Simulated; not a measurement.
# Ti2C: how settings move the results

The task, for Ti2C: test the mixing step.

Program: an electronic-structure code. Level of theory: DFT r2SCAN, scalar-relativistic, plane waves, PAW. These are calculated values, not measurements.

1 further run of the same task is left out (set aside as unsound or not needed). Runs told in other sessions of the task aren't counted.

### 1 The starting structure

It takes space group R-3m (No. 166, trigonal). The conventional cell has a = 3.081 Å, b = 3.081 Å, c = 14.441 Å, α = 90.00°, β = 90.00°, γ = 120.00°. Around Ti (site symmetry 3m) lie 3 C at 2.11 Å. C (site symmetry -3m) is surrounded by 6 Ti at 2.11 Å.

Structure file:

```
Ti C
1.0
     1.54070    0.88952    4.81377
    -1.54070    0.88952    4.81377
     0.00000   -1.77905    4.81377
Ti C
2 1
Direct
  0.24550 0.24550 0.24550
  0.75450 0.75450 0.75450
  0.50000 0.50000 0.50000
```

Source of the structure: the Materials Project (structure only). It is taken as it stands there.

### 2 The base run, which the others are set against

The input, input.yaml:

```yaml
crystal:
  lattice:
    - [1.540698181, 0.8895225095, 4.8137698526]
    - [-1.540698181, 0.8895225095, 4.8137698526]
    - [0.0, -1.779045019, 4.8137698526]
  atoms:
    - { symbol: Ti, position: [0.24549783, 0.24549783, 0.24549783] }
    - { symbol: Ti, position: [0.75450217, 0.75450217, 0.75450217] }
    - { symbol: C, position: [0.5, 0.5, 0.5] }
basis:
  ecutwfc: 500
kpoints:
  mp_grid: { grid: [18, 18, 18] }
hamiltonian:
  xc: r2scan
scf:
  occupations: { method: gaussian, width: 0.1 }
output:
  forces: true
  stress: true
  eigenvalues: true
  populations: true
  write_density: true
  write_potential: true
  elf: true
  volumetric_format: npy
```

It was run beforehand and gave: -1754.2125 eV/atom at zero smearing, pressure -0.50 GPa, largest force 0.084 eV/Å, no gap on the mesh, in 7 SCF cycles and 61 s.

### 3 Mixing step: 0.1

Edit input.yaml of step 2 so:

```diff
@@ -17,2 +17,6 @@
   occupations: { method: gaussian, width: 0.1 }
+  mixing: { beta: 0.1 }
+  max_iter: 120
+  lower_state_search: "off"
+  initial_density: { chi_scale: 0, normalization: atom }
 output:
@@ -21,6 +25 @@
   eigenvalues: true
-  populations: true
-  write_density: true
-  write_potential: true
-  elf: true
-  volumetric_format: npy
```

Run with:

```sh
> dft run input.yaml --threads 1 --pin off --max-ram 2560MiB --backend cpu --events-out ev --progress --plain --runs-dir out
```

Standard output (excerpt; [...] marks lines left out):

```text
Warning: RAYON_NUM_THREADS=1 ignored (pool sized by the plan → 1); use --threads N
[...]
Pseudopotentials: kind: paw
Pseudopotential: Ti, paw, valence charge 12, recommended cutoff 500 eV (meta_gga), Ti.paw
Pseudopotential: C, paw, valence charge 4, recommended cutoff 500 eV (meta_gga), C.paw
Functional definition: r2SCAN
[...]
Crystal: 3 atoms, lattice volume = 39.583 Å³
Basis set: ecut = 500 eV, 1013 PW (Γ), FFT grids on a1−a3, a2−a3, a3, exchange–correlation on 96×96×160 points (64 copies of the dense FFT grid, shifted against one another)
Bands: 18, of which v1, the nominal top of the filled ones, is band 14 counted from 1 (13 counted from 0)
Symmetry: 12 space group operations
Space group: R-3m (ITA 166), of the structure as read, at distance tolerance 3.4e-5 Å
k-points: 580 of 5832
[...]
SCF iter   1: F=-5252.433936 eV  HF=-5266.160019 eV  |F-HF|=1.37e1  |Δ(HF+E_count)|=         —  Δρ=1.53e-1  dr2=1.60e1  dr2_τ=1.00e0  ethr=3.10e-3  ⟨swp⟩=4.3  Hψ=46471  notcnv=0
[...]
SCF iter  10: F=-5262.642582 eV  HF=-5262.642582 eV  |F-HF|=3.85e-9  |Δ(HF+E_count)|=   1.59e-8  Δρ=5.13e-6  dr2=1.14e-8  dr2_τ=3.79e-10  ethr=3.57e-10  ⟨swp⟩=4.5  Hψ=35829  notcnv=0
[...]
SCF converged after 10 iterations
Free energy (F): -5262.642582 eV
[...]
E sigma→0 (E₀):  -5262.637646 eV
Entropy (-TS):   -0.009870 eV (-3.290 meV/atom)
Fermi energy:    13.400291 eV
[...]
--- Forces (eV/Å), atoms counted from 1 ---
  atom   1  Ti    -0.00000000    -0.00000000    -0.08358532
  atom   2  Ti     0.00000000     0.00000000     0.08358532
  atom   3  C      0.00000000     0.00000000     0.00000000
[...]
--- Stress (GPa, compression-positive) ---
       -0.594258       0.000000       0.000000
        0.000000      -0.594258      -0.000000
        0.000000      -0.000000      -0.312464
  P = ⅓ Tr σ = -0.5003 GPa (-5.003 kbar)
--- Band table (eV; the first three rows and the last of 580) ---
  k-point 0: bands = ["-45.8173", "-45.7135", "-21.3410", "-20.8155", "-20.8155", "-20.7596", "-20.7394", "-20.7394", "1.1031", "8.2354", "10.6128", "10.6128", "10.9698", "13.9477", "13.9477", "14.5169", "15.3906", "15.3906"]
[...]
```

It took 38 s on 1 thread of Oxide Virtual Turin-like (Zen 5), shared host; peak memory 0.8 GiB.

Result: -1754.2125 eV/atom at zero smearing, pressure -0.50 GPa, largest force 0.084 eV/Å and no gap on the mesh.

### 4 Mixing step set to 0.2

Edit input.yaml of step 3 so:

```diff
@@ -17,3 +17,3 @@
   occupations: { method: gaussian, width: 0.1 }
-  mixing: { beta: 0.1 }
+  mixing: { beta: 0.2 }
   max_iter: 120
```

Run with:

```sh
> dft run input.yaml --threads 1 --pin off --max-ram 2560MiB --backend cpu --events-out ev --progress --plain --runs-dir out
```

Standard output (excerpt; [...] marks lines left out):

```text
Warning: RAYON_NUM_THREADS=1 ignored (pool sized by the plan → 1); use --threads N
[...]
Pseudopotentials: kind: paw
Pseudopotential: Ti, paw, valence charge 12, recommended cutoff 500 eV (meta_gga), Ti.paw
Pseudopotential: C, paw, valence charge 4, recommended cutoff 500 eV (meta_gga), C.paw
Functional definition: r2SCAN
[...]
Crystal: 3 atoms, lattice volume = 39.583 Å³
Basis set: ecut = 500 eV, 1013 PW (Γ), FFT grids on a1−a3, a2−a3, a3, exchange–correlation on 96×96×160 points (64 copies of the dense FFT grid, shifted against one another)
Bands: 18, of which v1, the nominal top of the filled ones, is band 14 counted from 1 (13 counted from 0)
Symmetry: 12 space group operations
Space group: R-3m (ITA 166), of the structure as read, at distance tolerance 3.4e-5 Å
k-points: 580 of 5832
[...]
SCF iter   9: F=-5262.642582 eV  HF=-5262.642582 eV  |F-HF|=3.23e-8  |Δ(HF+E_count)|=   4.15e-8  Δρ=1.20e-5  dr2=6.88e-8  dr2_τ=3.13e-9  ethr=3.57e-10  ⟨swp⟩=6.0  Hψ=50533  notcnv=0
[...]
SCF converged after 9 iterations
Free energy (F): -5262.642582 eV
[...]
E sigma→0 (E₀):  -5262.637646 eV
Entropy (-TS):   -0.009870 eV (-3.290 meV/atom)
Fermi energy:    13.400380 eV
[...]
--- Forces (eV/Å), atoms counted from 1 ---
  atom   1  Ti     0.00000000    -0.00000000    -0.08375564
  atom   2  Ti     0.00000000     0.00000000     0.08375564
  atom   3  C     -0.00000000     0.00000000     0.00000000
[...]
--- Stress (GPa, compression-positive) ---
       -0.594620      -0.000000       0.000000
        0.000000      -0.594620      -0.000000
        0.000000      -0.000000      -0.313053
  P = ⅓ Tr σ = -0.5008 GPa (-5.008 kbar)
--- Band table (eV; the first three rows and the last of 580) ---
  k-point 0: bands = ["-45.8171", "-45.7133", "-21.3409", "-20.8153", "-20.8153", "-20.7594", "-20.7393", "-20.7393", "1.1030", "8.2353", "10.6127", "10.6127", "10.9699", "13.9478", "13.9478", "14.5170", "15.3907", "15.3907"]
[...]
```

Wall time 36 s (1 thread of Oxide Virtual Turin-like (Zen 5), shared host); peak memory 0.8 GiB.

This run gives -1754.2125 eV/atom at zero smearing, pressure -0.50 GPa, largest force 0.084 eV/Å and no gap on the mesh.

### 5 Mixing step set to 0.4

Edit input.yaml of step 4 so:

```diff
@@ -17,3 +17,3 @@
   occupations: { method: gaussian, width: 0.1 }
-  mixing: { beta: 0.2 }
+  mixing: { beta: 0.4 }
   max_iter: 120
```

Run with:

```sh
> dft run input.yaml --threads 1 --pin off --max-ram 2560MiB --backend cpu --events-out ev --progress --plain --runs-dir out
```

Standard output (excerpt; [...] marks lines left out):

```text
Warning: RAYON_NUM_THREADS=1 ignored (pool sized by the plan → 1); use --threads N
[...]
Pseudopotentials: kind: paw
Pseudopotential: Ti, paw, valence charge 12, recommended cutoff 500 eV (meta_gga), Ti.paw
Pseudopotential: C, paw, valence charge 4, recommended cutoff 500 eV (meta_gga), C.paw
Functional definition: r2SCAN
[...]
Crystal: 3 atoms, lattice volume = 39.583 Å³
Basis set: ecut = 500 eV, 1013 PW (Γ), FFT grids on a1−a3, a2−a3, a3, exchange–correlation on 96×96×160 points (64 copies of the dense FFT grid, shifted against one another)
Bands: 18, of which v1, the nominal top of the filled ones, is band 14 counted from 1 (13 counted from 0)
Symmetry: 12 space group operations
Space group: R-3m (ITA 166), of the structure as read, at distance tolerance 3.4e-5 Å
k-points: 580 of 5832
[...]
SCF iter   9: F=-5262.642582 eV  HF=-5262.642582 eV  |F-HF|=2.80e-8  |Δ(HF+E_count)|=   5.44e-8  Δρ=1.14e-5  dr2=5.63e-8  dr2_τ=2.40e-9  ethr=3.57e-10  ⟨swp⟩=5.3  Hψ=48616  notcnv=0
[...]
SCF converged after 9 iterations
Free energy (F): -5262.642582 eV
[...]
E sigma→0 (E₀):  -5262.637646 eV
Entropy (-TS):   -0.009870 eV (-3.290 meV/atom)
Fermi energy:    13.400385 eV
[...]
--- Forces (eV/Å), atoms counted from 1 ---
  atom   1  Ti     0.00000000    -0.00000000    -0.08373952
  atom   2  Ti     0.00000000     0.00000000     0.08373952
  atom   3  C     -0.00000000     0.00000000     0.00000000
[...]
--- Stress (GPa, compression-positive) ---
       -0.594471       0.000000       0.000000
        0.000000      -0.594471      -0.000000
        0.000000      -0.000000      -0.312754
  P = ⅓ Tr σ = -0.5006 GPa (-5.006 kbar)
--- Band table (eV; the first three rows and the last of 580) ---
  k-point 0: bands = ["-45.8171", "-45.7133", "-21.3408", "-20.8153", "-20.8153", "-20.7594", "-20.7392", "-20.7392", "1.1030", "8.2354", "10.6128", "10.6128", "10.9699", "13.9478", "13.9478", "14.5170", "15.3907", "15.3907"]
[...]
```

It took 40 s on 1 thread of Oxide Virtual Turin-like (Zen 5), shared host; peak memory 0.78 GiB.

This run gives -1754.2125 eV/atom at zero smearing, pressure -0.50 GPa, largest force 0.084 eV/Å and no gap on the mesh.

### 6 Mixing step: 0.8

Edit input.yaml of step 5 so:

```diff
@@ -17,3 +17,3 @@
   occupations: { method: gaussian, width: 0.1 }
-  mixing: { beta: 0.4 }
+  mixing: { beta: 0.8 }
   max_iter: 120
```

Run with:

```sh
> dft run input.yaml --threads 1 --pin off --max-ram 2560MiB --backend cpu --events-out ev --progress --plain --runs-dir out
```

Standard output (excerpt; [...] marks lines left out):

```text
Warning: RAYON_NUM_THREADS=1 ignored (pool sized by the plan → 1); use --threads N
[...]
Pseudopotentials: kind: paw
Pseudopotential: Ti, paw, valence charge 12, recommended cutoff 500 eV (meta_gga), Ti.paw
Pseudopotential: C, paw, valence charge 4, recommended cutoff 500 eV (meta_gga), C.paw
Functional definition: r2SCAN
[...]
Crystal: 3 atoms, lattice volume = 39.583 Å³
Basis set: ecut = 500 eV, 1013 PW (Γ), FFT grids on a1−a3, a2−a3, a3, exchange–correlation on 96×96×160 points (64 copies of the dense FFT grid, shifted against one another)
Bands: 18, of which v1, the nominal top of the filled ones, is band 14 counted from 1 (13 counted from 0)
Symmetry: 12 space group operations
Space group: R-3m (ITA 166), of the structure as read, at distance tolerance 3.4e-5 Å
k-points: 580 of 5832
[...]
SCF iter   9: F=-5262.642582 eV  HF=-5262.642582 eV  |F-HF|=3.18e-9  |Δ(HF+E_count)|=   3.20e-8  Δρ=6.26e-6  dr2=1.43e-8  dr2_τ=7.30e-10  ethr=3.57e-10  ⟨swp⟩=3.1  Hψ=40407  notcnv=0
[...]
SCF converged after 9 iterations
Free energy (F): -5262.642582 eV
[...]
E sigma→0 (E₀):  -5262.637646 eV
Entropy (-TS):   -0.009870 eV (-3.290 meV/atom)
Fermi energy:    13.400337 eV
[...]
--- Forces (eV/Å), atoms counted from 1 ---
  atom   1  Ti     0.00000000    -0.00000000    -0.08365127
  atom   2  Ti    -0.00000000     0.00000000     0.08365127
  atom   3  C      0.00000000     0.00000000     0.00000000
[...]
--- Stress (GPa, compression-positive) ---
       -0.594205       0.000000      -0.000000
        0.000000      -0.594205      -0.000000
        0.000000      -0.000000      -0.312611
  P = ⅓ Tr σ = -0.5003 GPa (-5.003 kbar)
--- Band table (eV; the first three rows and the last of 580) ---
  k-point 0: bands = ["-45.8172", "-45.7134", "-21.3409", "-20.8154", "-20.8154", "-20.7595", "-20.7393", "-20.7393", "1.1030", "8.2354", "10.6128", "10.6128", "10.9699", "13.9478", "13.9478", "14.5170", "15.3906", "15.3906"]
[...]
```

Run time: 60 s. Hardware: 1 thread of Oxide Virtual Turin-like (Zen 5), shared host; peak memory 0.79 GiB.

Result: -1754.2125 eV/atom at zero smearing, pressure -0.50 GPa, largest force 0.084 eV/Å and no gap on the mesh.

### 7 Mixing step: 1

Edit input.yaml of step 6 so:

```diff
@@ -17,3 +17,3 @@
   occupations: { method: gaussian, width: 0.1 }
-  mixing: { beta: 0.8 }
+  mixing: { beta: 1.0 }
   max_iter: 120
```

Run with:

```sh
> dft run input.yaml --threads 1 --pin off --max-ram 2560MiB --backend cpu --events-out ev --progress --plain --runs-dir out
```

Standard output (excerpt; [...] marks lines left out):

```text
Warning: RAYON_NUM_THREADS=1 ignored (pool sized by the plan → 1); use --threads N
[...]
Pseudopotentials: kind: paw
Pseudopotential: Ti, paw, valence charge 12, recommended cutoff 500 eV (meta_gga), Ti.paw
Pseudopotential: C, paw, valence charge 4, recommended cutoff 500 eV (meta_gga), C.paw
Functional definition: r2SCAN
[...]
Crystal: 3 atoms, lattice volume = 39.583 Å³
Basis set: ecut = 500 eV, 1013 PW (Γ), FFT grids on a1−a3, a2−a3, a3, exchange–correlation on 96×96×160 points (64 copies of the dense FFT grid, shifted against one another)
Bands: 18, of which v1, the nominal top of the filled ones, is band 14 counted from 1 (13 counted from 0)
Symmetry: 12 space group operations
Space group: R-3m (ITA 166), of the structure as read, at distance tolerance 3.4e-5 Å
k-points: 580 of 5832
[...]
SCF iter   9: F=-5262.642582 eV  HF=-5262.642582 eV  |F-HF|=1.38e-8  |Δ(HF+E_count)|=   5.12e-9  Δρ=7.00e-6  dr2=2.53e-8  dr2_τ=9.32e-10  ethr=3.57e-10  ⟨swp⟩=5.4  Hψ=46374  notcnv=0
[...]
SCF converged after 9 iterations
Free energy (F): -5262.642582 eV
[...]
E sigma→0 (E₀):  -5262.637646 eV
Entropy (-TS):   -0.009871 eV (-3.290 meV/atom)
Fermi energy:    13.400299 eV
[...]
--- Forces (eV/Å), atoms counted from 1 ---
  atom   1  Ti     0.00000000    -0.00000000    -0.08356304
  atom   2  Ti     0.00000000     0.00000000     0.08356304
  atom   3  C      0.00000000     0.00000000     0.00000000
[...]
--- Stress (GPa, compression-positive) ---
       -0.594227      -0.000000       0.000000
       -0.000000      -0.594227      -0.000000
        0.000000      -0.000000      -0.312468
  P = ⅓ Tr σ = -0.5003 GPa (-5.003 kbar)
--- Band table (eV; the first three rows and the last of 580) ---
  k-point 0: bands = ["-45.8173", "-45.7135", "-21.3410", "-20.8154", "-20.8154", "-20.7596", "-20.7394", "-20.7394", "1.1031", "8.2354", "10.6128", "10.6128", "10.9698", "13.9477", "13.9477", "14.5169", "15.3906", "15.3906"]
[...]
```

It took 59 s on 1 thread of Oxide Virtual Turin-like (Zen 5), shared host; peak memory 0.79 GiB.

Result: -1754.2125 eV/atom at zero smearing, pressure -0.50 GPa, largest force 0.084 eV/Å and no gap on the mesh.

### 8 The sweep of the mixing step side by side

All start from plain superposed atomic densities.

```
mixing step  converged  SCF cycles  energy above the lowest (meV/atom)  CPU time
        0.1        yes          10                                0.00      38 s
        0.2        yes           9                                0.00      36 s
        0.4        yes           9                                0.00      40 s
        0.8        yes           9                                0.00      61 s
          1        yes           9                                0.00      60 s
```

The times were taken beside other jobs on the same host; read them as orders of magnitude.

Residual dr2 (eV) at cycles 1, 3, 5 and 9:

```
mixing step        1        3        5        9
        0.1  1.6e+01  4.7e-01  2.2e-02  1.3e-07
        0.2  1.6e+01  3.6e-01  1.3e-02  6.9e-08
        0.4  1.6e+01  2.9e-01  7.1e-03  5.6e-08
        0.8  1.6e+01  3.1e-01  1.3e-03  1.4e-08
          1  1.6e+01  3.6e-01  1.6e-03  2.5e-08
```

### 9 What came out

| quantity | value |
| --- | --- |
| fewest cycles, mixing step | 9 with 0.2, 0.4, 0.8 and 1 |

**Reading.** Cycles by mixing step: 9 for 0.2, 0.4, 0.8 and 1, up to 10 for 0.1. A difference of one cycle can be an accident of the threshold. All converged runs end on the same energy: here the setting changes the path, not the answer. The default mixer learns its step from the history of residuals, so the typed step mostly sets the first cycles.
